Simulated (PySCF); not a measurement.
# C₆H₁₃NO: NMR shifts and electronic excitations in gas and solvents

Aim: compute the NMR shifts and electronic excitations of C₆H₁₃NO (`CCCCNC(C)=O`), and see what a dielectric continuum does where one was used.

The runs use PySCF 2.14.0, with density-fitted response routines of our own; the level of theory stands in each step. All values are computed, except where a source is named. Atoms are numbered from 0 throughout.

**What was measured.**

From Pretsch, Buehlmann, Badertscher, Structure Determination of Organic Compounds, 4th ed. (2009), for a solution: 1H shift of H15, H16 against TMS 3.21 ppm; 1H shift of H13, H14 against TMS 1.49 ppm; 1H shift of H11, H12 against TMS 1.35 ppm; 1H shift of H8, H9, H10 against TMS 0.92 ppm.

How close the calculation comes is told below.

## (1) Starting geometry

21 atoms, charge 0, multiplicity 1; geometry from: GFN2-xTB.

Bonds of the start (Å): C0–C1 1.52, C1–C2 1.53, C2–C3 1.53, C3–N4 1.44, N4–C5 1.35, C5–C6 1.52, C5–O7 1.21, C0–H8 1.09, C0–H9 1.09, C0–H10 1.09, C1–H11 1.09, C1–H12 1.09, C2–H13 1.09, C2–H14 1.09, C3–H15 1.09, C3–H16 1.10, N4–H17 1.01, C6–H18 1.09, C6–H19 1.09, C6–H20 1.09.

## (2) Geometry optimisation at PBE0-D3(BJ)/def2-SVP

What the job is given:

```
{"job": {"xc": "PBE0", "basis": "def2-SVP", "d3": "d3bj", "grid": 1, "kind": "geom"}, "charge": 0, "multiplicity": 1}
C     -2.845260    -0.918251     0.176732
C     -1.474976    -0.365342     0.547561
C     -1.191081     0.963659    -0.148971
C      0.197491     1.507161     0.191164
N      1.250271     0.645936    -0.294804
C      2.080332    -0.040861     0.525264
C      3.045389    -0.946340    -0.215634
O      2.057583     0.071346     1.731059
H     -2.911418    -1.094203    -0.895227
H     -3.628580    -0.217149     0.455835
H     -3.028272    -1.858863     0.690308
H     -0.705097    -1.090061     0.274302
H     -1.416887    -0.220904     1.627801
H     -1.273069     0.835257    -1.232063
H     -1.935601     1.701771     0.154420
H      0.327047     1.566622     1.273951
H      0.321800     2.508127    -0.237803
H      1.283026     0.475049    -1.287456
H      3.726443    -1.401607     0.497014
H      3.614953    -0.374398    -0.944409
H      2.496984    -1.730008    -0.734813
```

Started as:

```console
$ OMP_NUM_THREADS=1 python probes_run.py task.json out
```

One launch serves the whole session: the jobs run in the order shown.

Output:

```text
step   0  E = -365.78689427  max force = 0.012403
step   1  E = -365.78880177  max force = 0.002376
step   2  E = -365.78882364  max force = 0.001863
step   3  E = -365.78883798  max force = 0.001640
step   4  E = -365.78886628  max force = 0.000285
step   5  E = -365.78887742  max force = 0.000279
optimisation converged
```

Wall time 2.1 min (1 thread of Intel Xeon Platinum 8259CL at 2.50GHz, shared host); peak memory 0.72 GiB.

Relaxation path:

| step | energy from step 0 (eV) | largest force component (eV/Å) |
| --- | --- | --- |
| 0 | 0.0000 | 0.6378 |
| 1 | -0.0519 | 0.1222 |
| 2 | -0.0525 | 0.0958 |
| 3 | -0.0529 | 0.0843 |
| 4 | -0.0537 | 0.0147 |
| 5 | -0.0540 | 0.0143 |

Close pairs (by a distance rule), those that changed most:

| bond | before (Å) | after (Å) | change (Å) |
| --- | --- | --- | --- |
| C0–H9 | 1.088 | 1.102 | +0.015 |
| C0–H8 | 1.088 | 1.102 | +0.014 |
| C0–H10 | 1.087 | 1.101 | +0.013 |
| C6–H19 | 1.087 | 1.101 | +0.013 |
| C6–H20 | 1.088 | 1.101 | +0.013 |
| C2–H14 | 1.091 | 1.104 | +0.013 |
| C2–H13 | 1.094 | 1.107 | +0.013 |
| C1–H12 | 1.091 | 1.103 | +0.012 |

The final coordinates are the input of the step that follows.

| at the end point | value |
| --- | --- |
| point group (found at 0.08 Å tolerance) | C1 |
| rotational constants (GHz, main isotopes) | 3.473, 0.992, 0.925 |
| dipole moment (D) | 3.53 |

## (3) Shielding tensors: PBE0/pcSseg-1 in benzene

What the job is given:

```
{"job": {"kind": "nmr", "xc": "PBE0", "basis": "pcSseg-1", "solvent": "benzene", "pop": true}, "charge": 0, "multiplicity": 1}
C     -2.877335    -0.858578     0.082115
C     -1.491846    -0.323972     0.405044
C     -1.189631     1.008605    -0.265083
C      0.208794     1.540967     0.025909
N      1.263356     0.683343    -0.457149
C      2.074502    -0.028059     0.378072
C      3.072793    -0.923166    -0.324763
O      1.999980     0.046797     1.588354
H     -3.002695    -1.019363    -1.001261
H     -3.663905    -0.155796     0.401811
H     -3.067518    -1.819253     0.584341
H     -0.728877    -1.060314     0.099238
H     -1.372388    -0.213582     1.496370
H     -1.328704     0.913062    -1.358783
H     -1.922137     1.767341     0.062585
H      0.366663     1.622953     1.111688
H      0.325696     2.551607    -0.401971
H      1.355005     0.545082    -1.455017
H      3.736384    -1.365447     0.426771
H      3.671045    -0.357995    -1.055797
H      2.553419    -1.730702    -0.864339
```

With the program's defaults for keys left out, this is: GIAO PBE0/pcSseg-1 NMR shielding, non-relativistic, IEF-PCM benzene.

Output:

```text
coarse grid: 16728 points
cycle   1  E = -365.7907073382  dE =  8.794e-01  |g| = 8.585e-01  |ddm| = 3.847e+00
cycle   2  E = -365.4182189878  dE =  3.725e-01  |g| = 1.628e+00  |ddm| = 2.210e+00
cycle   3  E = -365.9329390880  dE = -5.147e-01  |g| = 2.114e-01  |ddm| = 1.657e+00
cycle   4  E = -365.9422734477  dE = -9.334e-03  |g| = 6.396e-02  |ddm| = 1.942e-01
cycle   5  E = -365.9430754848  dE = -8.020e-04  |g| = 1.943e-02  |ddm| = 5.018e-02
cycle   6  E = -365.9431554794  dE = -7.999e-05  |g| = 4.647e-03  |ddm| = 1.531e-02
cycle   7  E = -365.9431597112  dE = -4.232e-06  |g| = 1.127e-03  |ddm| = 3.540e-03
final grid: 159288 points
cycle   8  E = -366.0002619156  dE = -3.320e-05  |g| = 1.359e-02  |ddm| = 3.165e-02
cycle   9  E = -366.0001919846  dE =  6.993e-05  |g| = 2.348e-02  |ddm| = 2.635e-02
cycle  10  E = -366.0002996675  dE = -1.077e-04  |g| = 3.010e-03  |ddm| = 1.801e-02
cycle  11  E = -366.0003015938  dE = -1.926e-06  |g| = 1.798e-04  |ddm| = 2.282e-03
cycle  12  E = -366.0003015989  dE = -5.101e-09  |g| = 1.085e-04  |ddm| = 2.461e-04
cycle  13  E = -366.0003016016  dE = -2.625e-09  |g| = 2.218e-05  |ddm| = 9.862e-05
cycle  14  E = -366.0003016017  dE = -9.231e-11  |g| = 8.112e-06  |ddm| = 2.142e-05
converged SCF energy = -366.0003016017

GIAO shielding tensors (ppm)
atom      isotropic    diamagn.    paramagn.     s11        s22        s33       span
  0 C      168.451     244.799     -76.348    157.393    161.401    186.559     29.165
  1 C      162.293     249.627     -87.333    148.468    167.481    170.931     22.464
  2 C      148.063     250.162    -102.099    133.944    144.551    165.696     31.752
  3 C      145.819     246.608    -100.790    116.692    155.995    164.770     48.077
  4 N      129.373     331.599    -202.226     29.215    148.813    210.092    180.877
  5 C       13.598     246.914    -233.316    -73.766     17.990     96.570    170.336
  6 C      160.808     249.707     -88.899    133.543    155.374    193.506     59.963
  7 O      -73.153     404.845    -477.998   -383.599   -171.373    335.513    719.112
  8 H       30.525      29.187       1.339     26.292     28.674     36.609     10.317
  9 H       30.355      27.962       2.393     26.140     28.287     36.638     10.497
 10 H       30.027      28.000       2.027     25.353     27.418     37.311     11.958
 11 H       29.976      35.063      -5.088     24.159     31.017     34.751     10.592
 12 H       30.147      33.160      -3.012     24.806     30.488     35.148     10.343
 13 H       30.231      33.394      -3.163     26.100     30.092     34.501      8.401
 14 H       30.027      31.995      -1.968     25.723     29.043     35.314      9.591
 15 H       27.234      32.247      -5.014     23.296     27.610     30.794      7.497
 16 H       28.593      29.952      -1.359     22.117     27.953     35.708     13.591
 17 H       26.854      36.787      -9.933     21.344     28.952     30.267      8.923
 18 H       29.586      26.895       2.690     25.633     27.907     35.218      9.584
 19 H       29.319      27.169       2.149     25.415     28.484     34.056      8.641
 20 H       29.183      30.128      -0.945     25.490     28.709     33.350      7.860
```

Run time: 54 s. Hardware: 1 thread of Intel Xeon Platinum 8259CL at 2.50GHz, shared host; peak memory 1.2 GiB.

Shifts follow as δ = σ(reference) − σ, with reference shieldings (ppm) from runs at the same level and on the same kind of geometry: 1H TMS 31.25, 13C TMS 184.9, 15N NH3 267.0, 17O H2O 338.8. The references are single molecules in the same continuum, so shifts against H2O, NH3, PH3, H3PO4 or CFCl3 are not on the usual liquid scales and can be off by tens of ppm. Atoms listed in one row are averaged.

| atoms | environment | σ (ppm) | δ (ppm) | measured |
| --- | --- | --- | --- | --- |
| C5 | amide carbonyl carbon | 13.6 | 171.3 | – |
| C3 | sp3 CH2 bonded to N | 145.8 | 39.1 | – |
| C2 | sp3 CH2 | 148.1 | 36.8 | – |
| C6 | methyl carbon α to a carbonyl | 160.8 | 24.1 | – |
| C1 | sp3 CH2 | 162.3 | 22.6 | – |
| C0 | methyl carbon | 168.5 | 16.4 | – |
| H17 | hydrogen on an amide-type nitrogen | 26.85 | 4.40 | – |
| H15, H16 | hydrogen on an sp3 CH2 bonded to N | 27.91 | 3.34 | 3.21 |
| H18, H19, H20 | hydrogen on a methyl carbon α to a carbonyl | 29.36 | 1.89 | – |
| H11, H12 | hydrogen on an sp3 CH2 | 30.06 | 1.19 | 1.35 |
| H13, H14 | hydrogen on an sp3 CH2 | 30.13 | 1.13 | 1.49 |
| H8, H9, H10 | hydrogen on a methyl carbon | 30.30 | 0.95 | 0.92 |
| N4 | amide-type nitrogen | 129.4 | 137.7 | – |
| O7 | amide-type carbonyl oxygen | -73.2 | 411.9 | – |

Measured values: solution, not stated per compound (mostly CDCl3 or CCl4); Pretsch, Buehlmann, Badertscher, Structure Determination of Organic Compounds, 4th ed. (2009), against TMS.

The run also stored atomic charges by several schemes (e):

| atoms | Mulliken | IAO | Hirshfeld | ESP fit |
| --- | --- | --- | --- | --- |
| C0 | -0.27 | -0.41 | -0.11 | -0.51 |
| C1 | -0.29 | -0.24 | -0.07 | 0.26 |
| C2 | -0.26 | -0.25 | -0.07 | -0.15 |
| C3 | 0.01 | -0.15 | -0.02 | 0.03 |
| N4 | -0.51 | -0.34 | -0.10 | -0.59 |
| C5 | 0.36 | 0.44 | 0.18 | 0.74 |
| C6 | -0.28 | -0.47 | -0.12 | -0.62 |
| O7 | -0.47 | -0.53 | -0.31 | -0.61 |

Mayer bond orders: C0–C1 1.06, C1–C2 1.02, C2–C3 1.05, C3–N4 0.92, N4–C5 1.16, C5–C6 1.00, C5–O7 1.89.

## (4) Shielding tensors: PBE0/pcSseg-1 in chloroform

Settings changed since step 3:

```diff
@@ -1,2 +1,2 @@
-{"job": {"kind": "nmr", "xc": "PBE0", "basis": "pcSseg-1", "solvent": "benzene", "pop": true}, "charge": 0, "multiplicity": 1}
+{"job": {"kind": "nmr", "xc": "PBE0", "basis": "pcSseg-1", "solvent": "chloroform", "pop": false}, "charge": 0, "multiplicity": 1}
 C     -2.877335    -0.858578     0.082115
```

With the program's defaults for keys left out, this is: GIAO PBE0/pcSseg-1 NMR shielding, non-relativistic, IEF-PCM chloroform.

Output:

```text
coarse grid: 16728 points
cycle   1  E = -365.7991012716  dE =  8.712e-01  |g| = 8.501e-01  |ddm| = 3.847e+00
cycle   2  E = -365.4724700540  dE =  3.266e-01  |g| = 1.557e+00  |ddm| = 2.044e+00
cycle   3  E = -365.9373682087  dE = -4.649e-01  |g| = 2.015e-01  |ddm| = 1.507e+00
cycle   4  E = -365.9458328655  dE = -8.465e-03  |g| = 5.899e-02  |ddm| = 1.813e-01
cycle   5  E = -365.9465065952  dE = -6.737e-04  |g| = 1.863e-02  |ddm| = 4.589e-02
cycle   6  E = -365.9465806076  dE = -7.401e-05  |g| = 4.203e-03  |ddm| = 1.442e-02
cycle   7  E = -365.9465840435  dE = -3.436e-06  |g| = 1.041e-03  |ddm| = 3.148e-03
final grid: 159288 points
cycle   8  E = -366.0036725860  dE = -3.455e-05  |g| = 1.331e-02  |ddm| = 3.157e-02
cycle   9  E = -366.0036105554  dE =  6.203e-05  |g| = 2.246e-02  |ddm| = 2.525e-02
cycle  10  E = -366.0037090904  dE = -9.853e-05  |g| = 2.861e-03  |ddm| = 1.692e-02
cycle  11  E = -366.0037108177  dE = -1.727e-06  |g| = 1.681e-04  |ddm| = 2.124e-03
cycle  12  E = -366.0037108219  dE = -4.188e-09  |g| = 1.072e-04  |ddm| = 2.273e-04
cycle  13  E = -366.0037108244  dE = -2.546e-09  |g| = 2.138e-05  |ddm| = 9.567e-05
cycle  14  E = -366.0037108245  dE = -8.163e-11  |g| = 7.967e-06  |ddm| = 1.948e-05
converged SCF energy = -366.0037108245

GIAO shielding tensors (ppm)
atom      isotropic    diamagn.    paramagn.     s11        s22        s33       span
  0 C      168.704     244.851     -76.147    157.609    161.663    186.840     29.231
  1 C      162.331     249.779     -87.448    148.208    167.476    171.308     23.100
  2 C      148.436     250.123    -101.687    134.134    145.040    166.134     32.000
  3 C      145.788     246.788    -100.999    116.660    155.764    164.941     48.281
  4 N      127.676     331.681    -204.005     24.536    150.216    208.277    183.741
  5 C       12.362     246.984    -234.623    -72.177     12.335     96.927    169.105
  6 C      160.664     249.451     -88.788    133.429    154.821    193.741     60.312
  7 O      -60.138     405.500    -465.638   -360.609   -155.840    336.036    696.644
  8 H       30.497      29.173       1.324     26.247     28.638     36.606     10.359
  9 H       30.345      27.968       2.378     26.118     28.280     36.637     10.519
 10 H       30.039      28.015       2.023     25.349     27.433     37.334     11.986
 11 H       29.971      35.108      -5.137     24.168     31.006     34.739     10.570
 12 H       30.204      33.251      -3.046     24.880     30.561     35.172     10.292
 13 H       30.159      33.328      -3.168     26.004     29.993     34.481      8.477
 14 H       30.007      31.967      -1.960     25.676     29.022     35.323      9.647
 15 H       27.329      32.413      -5.085     23.378     27.778     30.831      7.453
 16 H       28.535      29.883      -1.348     22.093     27.848     35.663     13.571
 17 H       26.563      36.593     -10.030     21.050     28.623     30.015      8.965
 18 H       29.649      26.875       2.774     25.696     27.977     35.274      9.578
 19 H       29.204      26.994       2.210     25.272     28.352     33.989      8.717
 20 H       29.074      29.963      -0.888     25.354     28.576     33.292      7.938
```

Run time: 46 s. Hardware: 1 thread of Intel Xeon Platinum 8259CL at 2.50GHz, shared host; peak memory 1.1 GiB.

In short: δ C5 172.8, C3 39.4, C2 36.7, C6 24.5, H17 4.68, H15 3.32 ppm (means over like atoms).

## (5) Nuclear shieldings: WP04/pcSseg-1 in chloroform

Settings changed since step 4:

```diff
@@ -1,2 +1,2 @@
-{"job": {"kind": "nmr", "xc": "PBE0", "basis": "pcSseg-1", "solvent": "chloroform", "pop": false}, "charge": 0, "multiplicity": 1}
+{"job": {"kind": "nmr", "xc": "WP04", "basis": "pcSseg-1", "solvent": "chloroform", "pop": false}, "charge": 0, "multiplicity": 1}
 C     -2.877335    -0.858578     0.082115
```

Method: GIAO WP04/pcSseg-1 NMR shielding, non-relativistic, IEF-PCM chloroform.

Output:

```text
coarse grid: 16728 points
cycle   1  E = -374.9236983835  dE =  7.582e-01  |g| = 1.226e+00  |ddm| = 3.970e+00
cycle   2  E = -374.1216324764  dE =  8.021e-01  |g| = 2.275e+00  |ddm| = 3.022e+00
cycle   3  E = -375.1706278376  dE = -1.049e+00  |g| = 4.800e-01  |ddm| = 2.508e+00
cycle   4  E = -375.2177892159  dE = -4.716e-02  |g| = 1.296e-01  |ddm| = 4.025e-01
cycle   5  E = -375.2205163975  dE = -2.727e-03  |g| = 6.153e-02  |ddm| = 1.051e-01
cycle   6  E = -375.2213345435  dE = -8.181e-04  |g| = 1.034e-02  |ddm| = 4.546e-02
cycle   7  E = -375.2213558606  dE = -2.132e-05  |g| = 3.110e-03  |ddm| = 8.465e-03
cycle   8  E = -375.2213580424  dE = -2.182e-06  |g| = 6.179e-04  |ddm| = 2.884e-03
final grid: 159288 points
cycle   9  E = -375.3070617685  dE = -7.671e-05  |g| = 1.154e-02  |ddm| = 4.042e-02
cycle  10  E = -375.3070050146  dE =  5.675e-05  |g| = 2.030e-02  |ddm| = 2.162e-02
cycle  11  E = -375.3070894376  dE = -8.442e-05  |g| = 4.143e-03  |ddm| = 1.534e-02
cycle  12  E = -375.3070928265  dE = -3.389e-06  |g| = 2.287e-04  |ddm| = 2.879e-03
cycle  13  E = -375.3070928340  dE = -7.580e-09  |g| = 1.525e-04  |ddm| = 3.284e-04
cycle  14  E = -375.3070928395  dE = -5.506e-09  |g| = 2.246e-05  |ddm| = 1.319e-04
cycle  15  E = -375.3070928396  dE = -1.063e-10  |g| = 6.763e-06  |ddm| = 1.991e-05
converged SCF energy = -375.3070928396

GIAO shielding tensors (ppm)
atom      isotropic    diamagn.    paramagn.     s11        s22        s33       span
  0 C      155.155     245.547     -90.392    144.679    148.150    172.638     27.958
  1 C      148.011     251.907    -103.896    134.540    151.443    158.050     23.510
  2 C      136.164     252.252    -116.089    122.016    132.920    153.555     31.539
  3 C      131.137     249.208    -118.071    101.660    141.280    150.469     48.809
  4 N      112.268     334.163    -221.895      5.744    139.237    191.824    186.079
  5 C       -1.312     249.808    -251.120    -87.122      0.100     83.086    170.208
  6 C      147.228     249.770    -102.542    122.145    140.859    178.679     56.534
  7 O      -61.530     408.456    -469.986   -348.632   -162.587    326.629    675.261
  8 H       30.791      29.977       0.813     26.913     29.098     36.360      9.447
  9 H       30.660      27.835       2.825     26.801     28.766     36.414      9.613
 10 H       30.423      28.307       2.115     26.232     27.972     37.065     10.833
 11 H       30.324      37.740      -7.416     24.973     31.306     34.692      9.718
 12 H       30.481      34.573      -4.092     25.631     30.890     34.922      9.291
 13 H       30.451      34.563      -4.112     26.570     30.378     34.404      7.835
 14 H       30.330      31.944      -1.614     26.247     29.512     35.231      8.984
 15 H       27.707      33.660      -5.954     23.998     28.244     30.879      6.881
 16 H       28.911      29.887      -0.976     23.060     28.327     35.347     12.287
 17 H       26.742      37.705     -10.962     21.620     28.597     30.010      8.390
 18 H       29.898      26.611       3.287     26.250     28.491     34.953      8.703
 19 H       29.547      27.003       2.544     25.937     28.788     33.917      7.981
 20 H       29.440      31.431      -1.991     26.039     28.994     33.288      7.249
```

It took 48 s on 1 thread of Intel Xeon Platinum 8259CL at 2.50GHz, shared host; peak memory 1.1 GiB.

This run: δ C5 174.4, C3 42.0, C2 37.0, C6 25.9, H17 4.81, H15 3.24 ppm (means over like atoms).

## (6) Shielding tensors: wB97X-D/pcSseg-1 in chloroform

Settings changed since step 5:

```diff
@@ -1,2 +1,2 @@
-{"job": {"kind": "nmr", "xc": "WP04", "basis": "pcSseg-1", "solvent": "chloroform", "pop": false}, "charge": 0, "multiplicity": 1}
+{"job": {"kind": "nmr", "xc": "wB97X-D", "basis": "pcSseg-1", "solvent": "chloroform", "pop": false}, "charge": 0, "multiplicity": 1}
 C     -2.877335    -0.858578     0.082115
```

Method: GIAO wB97X-D/pcSseg-1 NMR shielding, non-relativistic, IEF-PCM chloroform.

Output:

```text
coarse grid: 16728 points
cycle   1  E = -366.1061355046  dE =  1.151e+00  |g| = 8.635e-01  |ddm| = 3.813e+00
cycle   2  E = -365.9851666886  dE =  1.210e-01  |g| = 1.238e+00  |ddm| = 1.529e+00
cycle   3  E = -366.2527912219  dE = -2.676e-01  |g| = 8.649e-02  |ddm| = 9.287e-01
cycle   4  E = -366.2540976506  dE = -1.306e-03  |g| = 4.617e-02  |ddm| = 8.053e-02
cycle   5  E = -366.2545216181  dE = -4.240e-04  |g| = 8.225e-03  |ddm| = 3.270e-02
cycle   6  E = -366.2545376577  dE = -1.604e-05  |g| = 3.074e-03  |ddm| = 9.032e-03
cycle   7  E = -366.2545403973  dE = -2.740e-06  |g| = 6.951e-04  |ddm| = 4.069e-03
final grid: 159288 points
cycle   8  E = -366.3171578439  dE = -2.436e-04  |g| = 7.008e-03  |ddm| = 4.358e-02
cycle   9  E = -366.3171608619  dE = -3.018e-06  |g| = 7.408e-03  |ddm| = 1.141e-02
cycle  10  E = -366.3171713380  dE = -1.048e-05  |g| = 1.006e-03  |ddm| = 4.653e-03
cycle  11  E = -366.3171715180  dE = -1.799e-07  |g| = 7.509e-04  |ddm| = 1.317e-03
cycle  12  E = -366.3171716288  dE = -1.108e-07  |g| = 1.302e-04  |ddm| = 7.530e-04
cycle  13  E = -366.3171716338  dE = -5.012e-09  |g| = 5.265e-05  |ddm| = 1.781e-04
cycle  14  E = -366.3171716349  dE = -1.093e-09  |g| = 1.393e-05  |ddm| = 9.968e-05
cycle  15  E = -366.3171716350  dE = -1.090e-10  |g| = 3.423e-06  |ddm| = 3.482e-05
converged SCF energy = -366.3171716350

GIAO shielding tensors (ppm)
atom      isotropic    diamagn.    paramagn.     s11        s22        s33       span
  0 C      168.793     244.584     -75.791    157.891    162.125    186.365     28.474
  1 C      162.992     249.840     -86.848    149.199    167.785    171.992     22.793
  2 C      149.287     250.233    -100.946    135.103    146.034    166.724     31.621
  3 C      146.107     246.560    -100.453    117.663    156.026    164.632     46.969
  4 N      129.673     332.332    -202.659     25.519    151.217    212.282    186.763
  5 C       10.230     247.086    -236.856    -74.366      7.966     97.089    171.455
  6 C      159.854     249.224     -89.370    132.544    154.052    192.965     60.421
  7 O      -56.882     406.290    -463.173   -355.693   -153.200    338.246    693.939
  8 H       30.596      29.283       1.313     26.324     28.761     36.703     10.379
  9 H       30.449      28.006       2.444     26.204     28.399     36.744     10.540
 10 H       30.168      28.073       2.095     25.485     27.559     37.460     11.975
 11 H       30.136      35.514      -5.378     24.347     31.166     34.894     10.547
 12 H       30.339      33.463      -3.123     25.040     30.677     35.301     10.261
 13 H       30.300      33.548      -3.248     26.141     30.120     34.639      8.498
 14 H       30.163      32.056      -1.893     25.782     29.176     35.530      9.748
 15 H       27.481      32.632      -5.151     23.534     27.930     30.979      7.445
 16 H       28.700      29.996      -1.296     22.335     27.996     35.769     13.434
 17 H       26.734      36.742     -10.008     21.244     28.748     30.211      8.968
 18 H       29.722      26.873       2.850     25.727     28.079     35.361      9.634
 19 H       29.322      27.073       2.250     25.429     28.472     34.066      8.637
 20 H       29.194      30.135      -0.942     25.525     28.684     33.372      7.847
```

Wall time 66 s (1 thread of Intel Xeon Platinum 8259CL at 2.50GHz, shared host); peak memory 1.2 GiB.

This run: δ C5 175.0, C3 39.2, C2 36.0, C6 25.4, H17 4.63, H15 3.27 ppm (means over like atoms).

[end of part 1 of 2]
